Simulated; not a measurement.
**InSb: from the listed structure to its properties**

Aim: for InSb, relax cell and atoms and compute bands, density of states and charges.

Program: an electronic-structure code. Level of theory: DFT r2SCAN, scalar-relativistic, plane waves, PAW. These are calculated values, not measurements.

## (1) Starting point

The structure is orthorhombic, space group Pmmn (No. 59). The conventional cell has a = 5.920 Å, b = 5.938 Å, c = 3.222 Å, α = 90.00°, β = 90.00°, γ = 90.00°. In (site symmetry mm2) is surrounded by 4 Sb at 3.09 to 3.10 Å and 2 In at 3.22 Å. Around Sb (site symmetry mm2) lie 4 In at 3.09 to 3.10 Å and 2 Sb at 3.22 Å.

Coordinates:

```
CELL_PARAMETERS angstrom
5.92042 0.00000 0.00000
0.00000 5.93800 0.00000
0.00000 0.00000 3.22250
ATOMIC_POSITIONS crystal
In 0.00000 0.00000 0.00881
In 0.50000 0.50000 0.99120
Sb 0.00000 0.50000 0.27700
Sb 0.50000 0.00000 0.72300
```

Source of the structure: the Materials Project (structure only).

## (2) A first look at the start

input.yaml reads:

```yaml
crystal:
  lattice:
    - [5.92042, 0.0, 0.0]
    - [0.0, 5.938004, 0.0]
    - [0.0, 0.0, 3.222499]
  atoms:
    - { symbol: In, position: [0.0, 0.0, 0.008805] }
    - { symbol: In, position: [0.5, 0.5, 0.991195] }
    - { symbol: Sb, position: [0.0, 0.5, 0.276997] }
    - { symbol: Sb, position: [0.5, 0.0, 0.723003] }
basis:
  ecutwfc: 500
kpoints:
  mp_grid: { grid: [4, 4, 6] }
hamiltonian:
  xc: r2scan
scf:
  occupations: { method: gaussian, width: 0.1 }
output:
  forces: true
  stress: true
  eigenvalues: true
```

The run is started by

```sh
$ dft run input.yaml --threads 1 --pin off --max-ram 2560MiB --backend cpu --events-out ev --progress --plain --runs-dir out
```

What it wrote, cut to the lines that bear on the results:

```text
Warning: RAYON_NUM_THREADS=1 ignored (pool sized by the plan → 1); use --threads N
[...]
Pseudopotentials: kind: paw
Pseudopotential: In, paw, valence charge 13, recommended cutoff 500 eV (meta_gga), In.paw
Pseudopotential: Sb, paw, valence charge 15, recommended cutoff 500 eV (meta_gga), Sb.paw
Functional definition: r2SCAN
[...]
Crystal: 4 atoms, lattice volume = 113.288 Å³
Basis set: ecut = 500 eV, 2871 PW (Γ), exchange–correlation on 180×180×96 points (64 copies of the dense FFT grid, shifted against one another)
Bands: 34, of which v1, the nominal top of the filled ones, is band 28 counted from 1 (27 counted from 0)
Symmetry: 8 space group operations
[...]
SCF converged after 6 iterations
Free energy (F): -24221.984218 eV
[...]
E sigma→0 (E₀):  -24221.980523 eV
Entropy (-TS):   -0.007389 eV (-1.847 meV/atom)
Fermi energy:    10.160847 eV
[...]
--- Forces (eV/Å), atoms counted from 1 ---
  atom   1  In     0.00000000     0.00000000    -0.01169453
  atom   2  In     0.00000000     0.00000000     0.01169453
  atom   3  Sb     0.00000000     0.00000000    -0.17045590
  atom   4  Sb     0.00000000     0.00000000     0.17045590
[...]
--- Stress (GPa, compression-positive) ---
        0.704544       0.000000       0.000000
        0.000000       0.656440       0.000000
        0.000000       0.000000      -3.922739
  P = ⅓ Tr σ = -0.8539 GPa (-8.539 kbar)
--- Band table (eV; the first three rows and the last of 36) ---
[...]
```

It took 5 s on 1 thread of AMD EPYC 9R45 (Zen 5), shared host; peak memory 0.71 GiB.

From the probe: pressure -0.9 GPa, largest force 0.17 eV/Å, gap on this mesh none (metal). By this gap the next run takes a mesh of 8×8×14.

(Continued in part 2 of 3.)
